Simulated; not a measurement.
# ZrS2: shifting one sublattice

Aim: for ZrS2, map the energy as every S atom is pushed off its site.

Program: an electronic-structure code. Level of theory: DFT PBE, scalar-relativistic, plane waves, PAW. These are calculated values, not measurements.

**1. The structure to begin with**

Symmetry: P-3m1, No. 164, trigonal system. The conventional cell has a = 3.630 Å, b = 3.630 Å, c = 5.850 Å, α = 90.00°, β = 90.00°, γ = 120.00°. Zr (site symmetry -3m) is surrounded by 6 S at 2.55 Å. S (site symmetry 3m) is surrounded by 3 Zr at 2.55 Å.

Coordinates:

```cif
data_structure
_symmetry_space_group_name_H-M 'P 1'
_symmetry_Int_Tables_number 1
_cell_length_a 3.6300
_cell_length_b 3.6300
_cell_length_c 5.8500
_cell_angle_alpha 90.000
_cell_angle_beta 90.000
_cell_angle_gamma 120.000
_cell_volume 66.76
loop_
_atom_site_label
_atom_site_type_symbol
_atom_site_fract_x
_atom_site_fract_y
_atom_site_fract_z
_atom_site_occupancy
Zr1 Zr 0.00000 0.00000 0.00000 1
S1 S 0.33333 0.66667 0.24920 1
S2 S 0.66667 0.33333 0.75080 1
```

The cell is taken as given, not relaxed at this level.

**2. Zero of energy**

The reference gives a free energy of -5992.5984 eV, pressure 3.00 GPa, largest force 0.094 eV/Å and gap on the mesh 0.80 eV. It was computed beforehand with the settings of the runs below.

**3. The scan: shifting one sublattice**

Every S atom is moved by x along the Cartesian unit vector (0.000, -0.821, -0.571); the cell and all other atoms stay fixed. Forces below are components along that vector, summed over the moved atoms.

**4. x = -0.500 Å**

input.yaml reads:

```yaml
crystal:
  lattice:
    - [3.6299990406, 0.0, 0.0]
    - [-1.8149995203, 3.1436713848, 0.0]
    - [0.0, 0.0, 5.85]
  atoms:
    - { symbol: Zr, position: [0.0, 0.0, 0.0] }
    - { symbol: S, position: [0.3986173704, 0.7972347408, 0.2980063461] }
    - { symbol: S, position: [0.7319507037, 0.4639014074, 0.7996063461] }
basis:
  ecutwfc: 420
kpoints:
  mp_grid: { grid: [12, 12, 6] }
hamiltonian:
  xc: pbe
scf:
  occupations: { method: gaussian, width: 0.05 }
output:
  forces: true
  stress: true
  eigenvalues: true
```

Command:

```bash
$ dft run input.yaml --threads 1 --pin off --max-ram 2560MiB --backend cpu --events-out ev --progress --plain --runs-dir out
```

The program printed (excerpt; [...] marks lines left out):

```text
Warning: RAYON_NUM_THREADS=1 ignored (pool sized by the plan → 1); use --threads N
[...]
Pseudopotentials: kind: paw
Pseudopotential: Zr, paw, valence charge 12, recommended cutoff 420 eV (normal), Zr.paw
Pseudopotential: S, paw, valence charge 6, recommended cutoff 420 eV (normal), S.paw
Functional definition: PBE
[...]
Crystal: 3 atoms, lattice volume = 66.757 Å³
Basis set: ecut = 420 eV, 1303 PW (Γ), exchange–correlation on 50×50×80 points (8 copies of the dense FFT grid, shifted against one another)
Bands: 16, of which v1, the nominal top of the filled ones, is band 12 counted from 1 (11 counted from 0)
Symmetry: 2 space group operations
Space group: Cm (ITA 8), of the structure as read, at distance tolerance 4.1e-5 Å
k-points: 242 of 864 (time reversal used)
[...]
SCF iter   1: F=—  HF=-5990.887991 eV  |F-HF|=—  |Δ(HF+E_count)|=         —  Δρ=3.37e-3  dr2=6.84e-3  ethr=1.77e-3  ⟨swp⟩=5.9  Hψ=22034  notcnv=0
[...]
SCF iter   7: F=-5990.885260 eV  HF=-5990.885260 eV  |F-HF|=4.34e-9  |Δ(HF+E_count)|=   1.75e-8  Δρ=2.82e-6  dr2=7.14e-9  ethr=4.17e-10  ⟨swp⟩=5.0  Hψ=14227  notcnv=0
[...]
SCF converged after 7 iterations
Free energy (F): -5990.885260 eV
[...]
E sigma→0 (E₀):  -5990.885260 eV
Fermi energy:    7.922930 eV
[...]
--- Forces (eV/Å), atoms counted from 1 ---
  atom   1  Zr     0.00000000     6.81764055     7.36844328
  atom   2  S      0.00000000    -0.02453908    -1.74305371
  atom   3  S      0.00000000    -6.79308585    -5.62532221
[...]
--- Stress (GPa, compression-positive) ---
        0.905007       0.000000       0.000000
        0.000000      30.280122      19.216704
        0.000000      19.216704      10.329865
  P = ⅓ Tr σ = 13.8383 GPa (138.383 kbar)
--- Band table (eV; the first three rows and the last of 242) ---
  k-point 0: bands = ["-41.2800", "-19.6914", "-19.2884", "-19.2073", "-5.6932", "-3.7483", "2.5873", "3.9989", "4.0535", "6.4241", "6.7580", "7.6821", "9.4421", "10.1336", "10.5044", "11.7575"]
[...]
```

It took 28 s on 1 thread of Arm Neoverse V1, shared host; peak memory 0.54 GiB.

**5. At x = 0.375 Å**

Edit input.yaml of step 4 so:

```diff
@@ -7,4 +7,4 @@
     - { symbol: Zr, position: [0.0, 0.0, 0.0] }
-    - { symbol: S, position: [0.3986173704, 0.7972347408, 0.2980063461] }
-    - { symbol: S, position: [0.7319507037, 0.4639014074, 0.7996063461] }
+    - { symbol: S, position: [0.2843703055, 0.5687406111, 0.2125952404] }
+    - { symbol: S, position: [0.6177036389, 0.2354072778, 0.7141952404] }
 basis:
```

Command:

```bash
$ dft run input.yaml --threads 1 --pin off --max-ram 2560MiB --backend cpu --events-out ev --progress --plain --runs-dir out
```

The program printed (excerpt; [...] marks lines left out):

```text
Warning: RAYON_NUM_THREADS=1 ignored (pool sized by the plan → 1); use --threads N
[...]
[... 4 set-up lines as earlier in the session ...]
[...]
Crystal: 3 atoms, lattice volume = 66.757 Å³
Basis set: ecut = 420 eV, 1303 PW (Γ), exchange–correlation on 50×50×80 points (8 copies of the dense FFT grid, shifted against one another)
Bands: 16, of which v1, the nominal top of the filled ones, is band 12 counted from 1 (11 counted from 0)
[... 2 set-up lines as earlier in the session ...]
k-points: 242 of 864 (time reversal used)
[...]
SCF iter   1: F=—  HF=-5991.821897 eV  |F-HF|=—  |Δ(HF+E_count)|=         —  Δρ=2.31e-3  dr2=2.70e-3  ethr=1.77e-3  ⟨swp⟩=5.7  Hψ=21860  notcnv=0
[...]
the search or the solves at the SCF's close seem to have found levels that the self-consistency loop had missed (the run counts 1). By its estimate they hold under 1e-12 electrons; where the run keeps them, the occupations were computed again with them
[...]
SCF converged after 7 iterations
Free energy (F): -5991.820351 eV
[...]
E sigma→0 (E₀):  -5991.820351 eV
Fermi energy:    7.850200 eV
[...]
--- Forces (eV/Å), atoms counted from 1 ---
  atom   1  Zr     0.00000000    -3.48807311    -4.55352335
  atom   2  S      0.00000000     3.47768246     3.26963327
  atom   3  S      0.00000000     0.01039189     1.28387424
[...]
--- Stress (GPa, compression-positive) ---
        1.535498       0.000000       0.000000
        0.000000      17.327178      10.504857
        0.000000      10.504856       6.542667
  P = ⅓ Tr σ = 8.4684 GPa (84.684 kbar)
--- Band table (eV; the first three rows and the last of 242) ---
  k-point 0: bands = ["-41.3828", "-19.5858", "-19.3887", "-19.3166", "-5.6351", "-3.8231", "2.6870", "4.1642", "4.3064", "6.7231", "6.8370", "7.5332", "9.3501", "9.7538", "10.1631", "11.9150"]
[...]
```

Run time: 35 s. Hardware: 1 thread of Arm Neoverse V1, shared host; peak memory 0.54 GiB.

**6. x = -0.250 Å**

Edit input.yaml of step 5 so:

```diff
@@ -7,4 +7,4 @@
     - { symbol: Zr, position: [0.0, 0.0, 0.0] }
-    - { symbol: S, position: [0.2843703055, 0.5687406111, 0.2125952404] }
-    - { symbol: S, position: [0.6177036389, 0.2354072778, 0.7141952404] }
+    - { symbol: S, position: [0.3659753519, 0.7319507037, 0.273603173] }
+    - { symbol: S, position: [0.6993086852, 0.3986173704, 0.775203173] }
 basis:
```

Command:

```bash
$ dft run input.yaml --threads 1 --pin off --max-ram 2560MiB --backend cpu --events-out ev --progress --plain --runs-dir out
```

The program printed (excerpt; [...] marks lines left out):

```text
[...]
SCF converged after 7 iterations
Free energy (F): -5992.316043 eV
[...]
E sigma→0 (E₀):  -5992.316043 eV
Fermi energy:    7.799180 eV
[...]
--- Forces (eV/Å), atoms counted from 1 ---
  atom   1  Zr     0.00000000     1.50030427     2.54843905
  atom   2  S      0.00000000    -0.02918703    -0.82283337
  atom   3  S      0.00000000    -1.47111229    -1.72556420
[...]
--- Stress (GPa, compression-positive) ---
        2.288580       0.000000       0.000000
        0.000000       9.080610       4.632813
        0.000000       4.632813       4.255027
  P = ⅓ Tr σ = 5.2081 GPa (52.081 kbar)
--- Band table (eV; the first three rows and the last of 242) ---
  k-point 0: bands = ["-41.4794", "-19.5921", "-19.4486", "-19.4076", "-5.5604", "-3.8782", "2.7435", "4.3442", "4.4483", "6.9997", "7.0017", "7.4210", "9.1927", "9.3643", "9.8744", "12.0529"]
[...]
```

Wall time 31 s (1 thread of Arm Neoverse V1, shared host); peak memory 0.54 GiB.

**7. Point x = 0.125 Å**

Edit input.yaml of step 6 so:

```diff
@@ -7,4 +7,4 @@
     - { symbol: Zr, position: [0.0, 0.0, 0.0] }
-    - { symbol: S, position: [0.3659753519, 0.7319507037, 0.273603173] }
-    - { symbol: S, position: [0.6993086852, 0.3986173704, 0.775203173] }
+    - { symbol: S, position: [0.3170123241, 0.6340246481, 0.2369984135] }
+    - { symbol: S, position: [0.6503456574, 0.3006913148, 0.7385984135] }
 basis:
```

Command:

```bash
$ dft run input.yaml --threads 1 --pin off --max-ram 2560MiB --backend cpu --events-out ev --progress --plain --runs-dir out
```

The program printed (excerpt; [...] marks lines left out):

```text
[...]
SCF converged after 6 iterations
Free energy (F): -5992.538338 eV
[...]
E sigma→0 (E₀):  -5992.538338 eV
Fermi energy:    7.767998 eV
[...]
--- Forces (eV/Å), atoms counted from 1 ---
  atom   1  Zr     0.00000000    -0.47001618    -1.11136731
  atom   2  S      0.00000000     0.40839459     0.73324139
  atom   3  S      0.00000000     0.06162498     0.37805644
[...]
--- Stress (GPa, compression-positive) ---
        2.927541       0.000000       0.000000
        0.000000       4.591273       1.165622
        0.000000       1.165622       3.030920
  P = ⅓ Tr σ = 3.5166 GPa (35.166 kbar)
--- Band table (eV; the first three rows and the last of 242) ---
  k-point 0: bands = ["-41.5539", "-19.6402", "-19.4836", "-19.4734", "-5.4963", "-3.9147", "2.7739", "4.4841", "4.5171", "7.1804", "7.2069", "7.3586", "9.0099", "9.0498", "9.6893", "12.1761"]
[...]
```

Wall time 25 s (1 thread of Arm Neoverse V1, shared host); peak memory 0.54 GiB.

**8. x = 0.438 Å**

Edit input.yaml of step 7 so:

```diff
@@ -7,4 +7,4 @@
     - { symbol: Zr, position: [0.0, 0.0, 0.0] }
-    - { symbol: S, position: [0.3170123241, 0.6340246481, 0.2369984135] }
-    - { symbol: S, position: [0.6503456574, 0.3006913148, 0.7385984135] }
+    - { symbol: S, position: [0.2762098009, 0.5524196018, 0.2064944472] }
+    - { symbol: S, position: [0.6095431342, 0.2190862685, 0.7080944472] }
 basis:
```

Command:

```bash
$ dft run input.yaml --threads 1 --pin off --max-ram 2560MiB --backend cpu --events-out ev --progress --plain --runs-dir out
```

The program printed (excerpt; [...] marks lines left out):

```text
Warning: RAYON_NUM_THREADS=1 ignored (pool sized by the plan → 1); use --threads N
[...]
[... 4 set-up lines as earlier in the session ...]
[...]
Crystal: 3 atoms, lattice volume = 66.757 Å³
Basis set: ecut = 420 eV, 1303 PW (Γ), exchange–correlation on 50×50×80 points (8 copies of the dense FFT grid, shifted against one another)
Bands: 16, of which v1, the nominal top of the filled ones, is band 12 counted from 1 (11 counted from 0)
[... 2 set-up lines as earlier in the session ...]
k-points: 242 of 864 (time reversal used)
[...]
SCF iter   1: F=—  HF=-5991.422511 eV  |F-HF|=—  |Δ(HF+E_count)|=         —  Δρ=2.77e-3  dr2=4.27e-3  ethr=1.77e-3  ⟨swp⟩=5.8  Hψ=21913  notcnv=0
[...]
the search or the solves at the SCF's close seem to have found levels that the self-consistency loop had missed (the run counts 1). By its estimate they hold under 1e-12 electrons; where the run keeps them, the occupations were computed again with them
[...]
SCF converged after 7 iterations
Free energy (F): -5991.420421 eV
[...]
E sigma→0 (E₀):  -5991.420421 eV
Fermi energy:    7.880041 eV
[...]
--- Forces (eV/Å), atoms counted from 1 ---
  atom   1  Zr     0.00000000    -4.95606200    -5.84150989
  atom   2  S      0.00000000     4.94254799     4.32559653
  atom   3  S      0.00000000     0.01350450     1.51588445
[...]
--- Stress (GPa, compression-positive) ---
        1.193538       0.000000       0.000000
        0.000000      23.145417      14.464159
        0.000000      14.464159       8.212635
  P = ⅓ Tr σ = 10.8505 GPa (108.505 kbar)
--- Band table (eV; the first three rows and the last of 242) ---
  k-point 0: bands = ["-41.3314", "-19.6221", "-19.3430", "-19.2641", "-5.6681", "-3.7882", "2.6440", "4.0759", "4.1959", "6.5747", "6.7841", "7.6036", "9.4045", "9.9502", "10.3305", "11.8396"]
[...]
```

Wall time 35 s (1 thread of Arm Neoverse V1, shared host); peak memory 0.54 GiB.

(Part 1 of 2 ends here.)
